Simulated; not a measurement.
**C₂H₁₀Si₂: one molecule under many settings**

How do the results and run time of C₂H₁₀Si₂ respond when the settings are drawn wide?

The runs use an electronic-structure code, Gaussian basis; the settings change from run to run.

### Step 1. The relaxed structure

An earlier PBE0-D4 in a triple-zeta def2 set relaxation fixed the geometry.

SMILES `C[SiH](C)[SiH3]`, 14 atoms, charge 0, spin multiplicity 1.

Atoms are counted from 1 here; the program's logs count them from 0.

Bond lengths: C1–Si2 1.877 Å, C1–H5 1.092 Å, C1–H6 1.093 Å, C1–H7 1.093 Å, Si2–C3 1.877 Å, Si2–Si4 2.344 Å, Si2–H8 1.494 Å, C3–H9 1.093 Å, C3–H10 1.092 Å, C3–H11 1.093 Å, Si4–H12 1.490 Å, Si4–H13 1.491 Å, Si4–H14 1.490 Å. Angles: Si2–C1–H5 111.2°, Si2–C1–H6 110.6°, Si2–C1–H7 110.9°, H5–C1–H6 108.0°, H5–C1–H7 108.0°, H6–C1–H7 108.0°, C1–Si2–C3 110.8°, C1–Si2–Si4 110.1°, C1–Si2–H8 109.0°, C3–Si2–Si4 110.2°, C3–Si2–H8 109.0°, Si4–Si2–H8 107.7°, Si2–C3–H9 110.6°, Si2–C3–H10 111.2°, Si2–C3–H11 110.9°, H9–C3–H10 108.0°, H9–C3–H11 108.0°, H10–C3–H11 108.0° and more.

### Step 2. revPBE/6-31G*

Options: charge +1, multiplicity 2, restricted open-shell orbitals, D3(BJ) dispersion, high accuracy.

in.yaml reads:

```yaml
crystal:
  periodic: [false, false, false]
  atoms:
    - {symbol: C, position_ang: [-0.723809, 1.147271, -1.276891]}
    - {symbol: Si, position_ang: [-0.396293, 0.230354, 0.327933]}
    - {symbol: C, position_ang: [1.143608, 0.892479, 1.172775]}
    - {symbol: Si, position_ang: [-0.166079, -2.064795, -0.087114]}
    - {symbol: H, position_ang: [-1.632128, 0.783076, -1.761936]}
    - {symbol: H, position_ang: [-0.845546, 2.217579, -1.090609]}
    - {symbol: H, position_ang: [0.106865, 1.018131, -1.975211]}
    - {symbol: H, position_ang: [-1.566097, 0.412761, 1.238859]}
    - {symbol: H, position_ang: [1.038825, 1.960453, 1.381456]}
    - {symbol: H, position_ang: [1.326498, 0.379410, 2.119484]}
    - {symbol: H, position_ang: [2.023906, 0.756687, 0.539554]}
    - {symbol: H, position_ang: [0.084116, -2.820758, 1.172210]}
    - {symbol: H, position_ang: [0.982723, -2.316900, -1.004222]}
    - {symbol: H, position_ang: [-1.389290, -2.624948, -0.727386]}
basis:
  gaussian: {orbitals: "6-31G*"}
total_charge: 1
magnetization: {spin_polarized: false, initial_magnetization: 1}
hamiltonian: {xc: {name: revPBE}, dispersion: d3bj}
accuracy: high
output: {forces: true}
```

Started as:

```sh
$ dft run in.yaml --threads 4 --pin off --events-out ev --progress --plain --max-ram 10444MiB
```

The program printed (excerpt; [...] marks lines left out):

```text
Functional definition: revPBE
  name "revPBE"
  cite "Zhang & Yang, Phys. Rev. Lett. 80, 890 (1998) doi:10.1103/PhysRevLett.80.890"
  cite "Perdew, Burke & Ernzerhof, Phys. Rev. Lett. 77, 3865 (1996) doi:10.1103/PhysRevLett.77.3865"
[...]
2114 factors; integrals over basis functions are off by at most 4.0e-9 eV
[...]
mean field -17978.34996711 eV, -660.6921751279 hartree, gradient 3.1e-8 eV, S^2 0.750000; 10 other end points of the search recorded, 0 dependent functions left out
[...]
reference -17978.34997181 eV, -660.6921753006 hartree; 25, 24 occupied and 63, 64 virtual orbitals, 2114 factors
Total energy: -17979.08373949 eV, -660.7191407656 hartree
Atom 0 at    -0.723809     1.147271    -1.276891 Å, force     0.057423    -1.304963    -0.696962 eV/Å
Atom 1 at    -0.396293     0.230354     0.327933 Å, force    -0.437840     3.504675     0.699977 eV/Å
Atom 2 at     1.143608     0.892479     1.172775 Å, force     0.551982    -1.372320    -0.047408 eV/Å
Atom 3 at    -0.166079    -2.064795    -0.087114 Å, force     0.379273    -2.814498    -0.583688 eV/Å
Atom 4 at    -1.632128     0.783076    -1.761936 Å, force    -0.323329    -0.009662    -0.232277 eV/Å
Atom 5 at    -0.845546     2.217579    -1.090609 Å, force    -0.022138     0.490364     0.563811 eV/Å
Atom 6 at     0.106865     1.018131    -1.975211 Å, force     0.245685     0.052397    -0.283073 eV/Å
Atom 7 at    -1.566097     0.412761     1.238859 Å, force    -0.230888    -0.611294     0.112699 eV/Å
Atom 8 at     1.038825     1.960453     1.381456 Å, force    -0.496591     0.555098    -0.059602 eV/Å
Atom 9 at     1.326498     0.379410     2.119484 Å, force     0.134090    -0.072277     0.367776 eV/Å
Atom 10 at     2.023906     0.756687     0.539554 Å, force     0.342938     0.039271    -0.155953 eV/Å
Atom 11 at     0.084116    -2.820758     1.172210 Å, force    -0.006435     0.462428     0.464887 eV/Å
Atom 12 at     0.982723    -2.316900    -1.004222 Å, force     0.208968     0.565216    -0.103080 eV/Å
Atom 13 at    -1.389290    -2.624948    -0.727386 Å, force    -0.403137     0.515564    -0.047106 eV/Å
Dipole moment:     0.034412    -0.065764    -0.033131 e Å
```

Run time: 4.8 s. Hardware: 4 threads of INTEL XEON PLATINUM 8581C at 2.30GHz, shared host.

Largest force 3.601 eV/Å.

### Step 3. PBE0-DH/ANO-RCC-VTZP

Set apart from the defaults: a grid of angular degree 11, high accuracy.

in.yaml: that of step 2 with these lines changed.

```diff
@@ -18,7 +18,4 @@
 basis:
-  gaussian: {orbitals: "6-31G*"}
-total_charge: 1
-magnetization: {spin_polarized: false, initial_magnetization: 1}
-hamiltonian: {xc: {name: revPBE}, dispersion: d3bj}
+  gaussian: {orbitals: ANO-RCC-VTZP, final_grid: {core_spheres: 5, valence_spheres: 4, degree: 11}}
+hamiltonian: {xc: {name: PBE0-DH}}
 accuracy: high
-output: {forces: true}
```

The command is unchanged.

The program printed (excerpt; [...] marks lines left out):

```text
Functional definition: PBE0-DH
  name "PBE0-DH"
  cite "Brémond & Adamo, J. Chem. Phys. 135, 024106 (2011) doi:10.1063/1.3604569"
  cite "Perdew, Burke & Ernzerhof, Phys. Rev. Lett. 77, 3865 (1996) doi:10.1103/PhysRevLett.77.3865"
[...]
5120 factors; integrals over basis functions are off by at most 3.3e-9 eV
[...]
mean field -18015.44267012 eV, -662.0553068212 hartree, gradient 2.1e-8 eV, S^2 0.000000; 0 other end points of the search recorded, 0 dependent functions left out
12 core orbitals not correlated: weight in the atoms' cores, before any rotation towards them, 1.000 or more for the frozen orbitals, at most 0.000 for the correlated occupied ones
reference -18015.44267445 eV, -662.0553069804 hartree; 13, 13 occupied and 243, 243 virtual orbitals, 5120 factors
second order -20.89987623 eV of doubles, -0.00000000 eV of singles
Total energy: -18018.05515898 eV, -662.1513140160 hartree
Relativity: scalar
```

Run time: 53 s. Hardware: 4 threads of INTEL XEON PLATINUM 8581C at 2.30GHz, shared host; peak memory 2.7 GiB.

### Step 4. SPW92/def2-SVPD

Set apart from the defaults: atoms shaken by 0.03 Å, high accuracy.

in.yaml reads:

```yaml
crystal:
  periodic: [false, false, false]
  atoms:
    - {symbol: C, position_ang: [-0.683266, 1.196489, -1.278064]}
    - {symbol: Si, position_ang: [-0.402291, 0.236248, 0.288739]}
    - {symbol: C, position_ang: [1.143546, 0.879046, 1.123360]}
    - {symbol: Si, position_ang: [-0.127686, -2.093837, -0.048429]}
    - {symbol: H, position_ang: [-1.653584, 0.798579, -1.750515]}
    - {symbol: H, position_ang: [-0.836585, 2.195376, -1.108613]}
    - {symbol: H, position_ang: [0.081301, 0.974187, -1.997732]}
    - {symbol: H, position_ang: [-1.584546, 0.466704, 1.213535]}
    - {symbol: H, position_ang: [1.020469, 2.014023, 1.388193]}
    - {symbol: H, position_ang: [1.348834, 0.400584, 2.097509]}
    - {symbol: H, position_ang: [2.049182, 0.763725, 0.514173]}
    - {symbol: H, position_ang: [0.070038, -2.853122, 1.163100]}
    - {symbol: H, position_ang: [1.006182, -2.310888, -0.999487]}
    - {symbol: H, position_ang: [-1.419010, -2.645331, -0.758151]}
basis:
  gaussian: {orbitals: def2-SVPD}
hamiltonian: {xc: {name: SPW92}}
accuracy: high
output: {forces: true}
```

Launched as before.

The program printed (excerpt; [...] marks lines left out):

```text
Functional definition: SPW92
  name "SPW92"
  cite "Dirac, Proc. Camb. Phil. Soc. 26, 376 (1930) doi:10.1017/S0305004100016108"
  cite "Slater, Phys. Rev. 81, 385 (1951) doi:10.1103/PhysRev.81.385"
  cite "Perdew & Wang, Phys. Rev. B 45, 13244 (1992) doi:10.1103/PhysRevB.45.13244"
[...]
3363 factors; integrals over basis functions are off by at most 3.6e-9 eV
[...]
mean field -17900.54667176 eV, -657.8329567607 hartree, gradient 8.6e-8 eV, S^2 0.000000; 0 other end points of the search recorded, 0 dependent functions left out
[...]
reference -17900.54667700 eV, -657.8329569535 hartree; 25, 25 occupied and 143, 143 virtual orbitals, 3363 factors
Total energy: -17900.54667700 eV, -657.8329569535 hartree
Atom 0 at    -0.683266     1.196489    -1.278064 Å, force    -1.765585    -3.884967    -0.538526 eV/Å
[...]
Atom 4 at    -1.653584     0.798579    -1.750515 Å, force     0.852764     0.382439     0.417700 eV/Å
Atom 5 at    -0.836585     2.195376    -1.108613 Å, force    -0.218060     3.325071     0.520234 eV/Å
Atom 6 at     0.081301     0.974187    -1.997732 Å, force     0.983811     0.065873    -0.801908 eV/Å
Atom 7 at    -1.584546     0.466704     1.213535 Å, force     0.091383    -0.068563    -0.059586 eV/Å
Atom 8 at     1.020469     2.014023     1.388193 Å, force     0.178777    -1.479089    -0.525783 eV/Å
Atom 9 at     1.348834     0.400584     2.097509 Å, force    -0.037403    -0.218671     0.125181 eV/Å
Atom 10 at     2.049182     0.763725     0.514173 Å, force     0.262546     0.017545    -0.311562 eV/Å
Atom 11 at     0.070038    -2.853122     1.163100 Å, force     0.221038    -0.557286     0.995993 eV/Å
Atom 12 at     1.006182    -2.310888    -0.999487 Å, force     0.203118    -0.097893    -0.069266 eV/Å
Atom 13 at    -1.419010    -2.645331    -0.758151 Å, force     0.767923     0.254263     0.419709 eV/Å
Dipole moment:     0.096187     0.192134    -0.027428 e Å
```

It took 3.9 s on 4 threads of INTEL XEON PLATINUM 8581C at 2.30GHz, shared host; peak memory 0.77 GiB.

Largest force 4.301 eV/Å, dipole 1.04 D.

### Step 5. BLYP/cc-pVDZ

Set apart from the defaults: charge -1, multiplicity 2, restricted open-shell orbitals, coordinates scaled by 1.12, D4 dispersion, relativity set to none.

in.yaml reads:

```yaml
crystal:
  periodic: [false, false, false]
  atoms:
    - {symbol: C, position_ang: [-0.810666, 1.284943, -1.430118]}
    - {symbol: Si, position_ang: [-0.443849, 0.257996, 0.367285]}
    - {symbol: C, position_ang: [1.280841, 0.999577, 1.313508]}
    - {symbol: Si, position_ang: [-0.186008, -2.312570, -0.097568]}
    - {symbol: H, position_ang: [-1.827983, 0.877045, -1.973368]}
    - {symbol: H, position_ang: [-0.947012, 2.483689, -1.221482]}
    - {symbol: H, position_ang: [0.119689, 1.140306, -2.212237]}
    - {symbol: H, position_ang: [-1.754029, 0.462293, 1.387522]}
    - {symbol: H, position_ang: [1.163484, 2.195707, 1.547230]}
    - {symbol: H, position_ang: [1.485678, 0.424939, 2.373822]}
    - {symbol: H, position_ang: [2.266775, 0.847489, 0.604300]}
    - {symbol: H, position_ang: [0.094209, -3.159249, 1.312875]}
    - {symbol: H, position_ang: [1.100650, -2.594928, -1.124728]}
    - {symbol: H, position_ang: [-1.556005, -2.939942, -0.814672]}
basis:
  gaussian: {orbitals: cc-pVDZ}
total_charge: -1
magnetization: {spin_polarized: false, initial_magnetization: 1}
hamiltonian: {xc: {name: BLYP}, dispersion: d4, pseudopotentials: {relativity: none}}
output: {forces: true}
```

Launched as before.

The program printed (excerpt; [...] marks lines left out):

```text
Functional definition: BLYP
  name "BLYP"
  cite "Becke, Phys. Rev. A 38, 3098 (1988) doi:10.1103/PhysRevA.38.3098"
  cite "Lee, Yang & Parr, Phys. Rev. B 37, 785 (1988) doi:10.1103/PhysRevB.37.785"
[...]
1416 factors; their error is unknown
[...]
mean field -17986.56861078 eV, -660.9942047119 hartree, gradient 3.6e-5 eV, S^2 0.750000; 10 other end points of the search recorded, 0 dependent functions left out
[...]
reference -17986.56907472 eV, -660.9942217614 hartree; 26, 25 occupied and 88, 89 virtual orbitals, 1416 factors
Total energy: -17987.31801105 eV, -661.0217446641 hartree
Atom 0 at    -0.810666     1.284943    -1.430118 Å, force    -0.335309     0.956229    -0.809151 eV/Å
Atom 1 at    -0.443849     0.257996     0.367285 Å, force     0.539897     0.217215    -0.389684 eV/Å
Atom 2 at     1.280841     0.999577     1.313508 Å, force     0.778601     0.803905     0.654191 eV/Å
[...]
Atom 4 at    -1.827983     0.877045    -1.973368 Å, force     1.937094     0.806780     0.967319 eV/Å
Atom 5 at    -0.947012     2.483689    -1.221482 Å, force     0.205967    -1.923517    -0.652681 eV/Å
Atom 6 at     0.119689     1.140306    -2.212237 Å, force    -1.843644     0.275871     1.577762 eV/Å
Atom 7 at    -1.754029     0.462293     1.387522 Å, force     0.830550     0.146552    -0.617229 eV/Å
Atom 8 at     1.163484     2.195707     1.547230 Å, force     0.489407    -1.962011    -0.281555 eV/Å
Atom 9 at     1.485678     0.424939     2.373822 Å, force    -0.322415     1.114770    -1.998067 eV/Å
Atom 10 at     2.266775     0.847489     0.604300 Å, force    -1.981778     0.294377     1.396859 eV/Å
Atom 11 at     0.094209    -3.159249     1.312875 Å, force     0.048951    -0.020295    -0.846863 eV/Å
Atom 12 at     1.100650    -2.594928    -1.124728 Å, force    -0.934215     0.005101     0.726209 eV/Å
Atom 13 at    -1.556005    -2.939942    -0.814672 Å, force     0.823876    -0.127068     0.152316 eV/Å
Dipole moment:     0.109036     0.568081    -0.023938 e Å
```

Run time: 3.5 s. Hardware: 4 threads of INTEL XEON PLATINUM 8581C at 2.30GHz, shared host.

Largest force 2.442 eV/Å.

(Continued in part 2 of 2.)

Hardware for the timed runs behind this: 4 threads of Intel Xeon Platinum 8581C. The machines were shared with other jobs. The program was a development build.
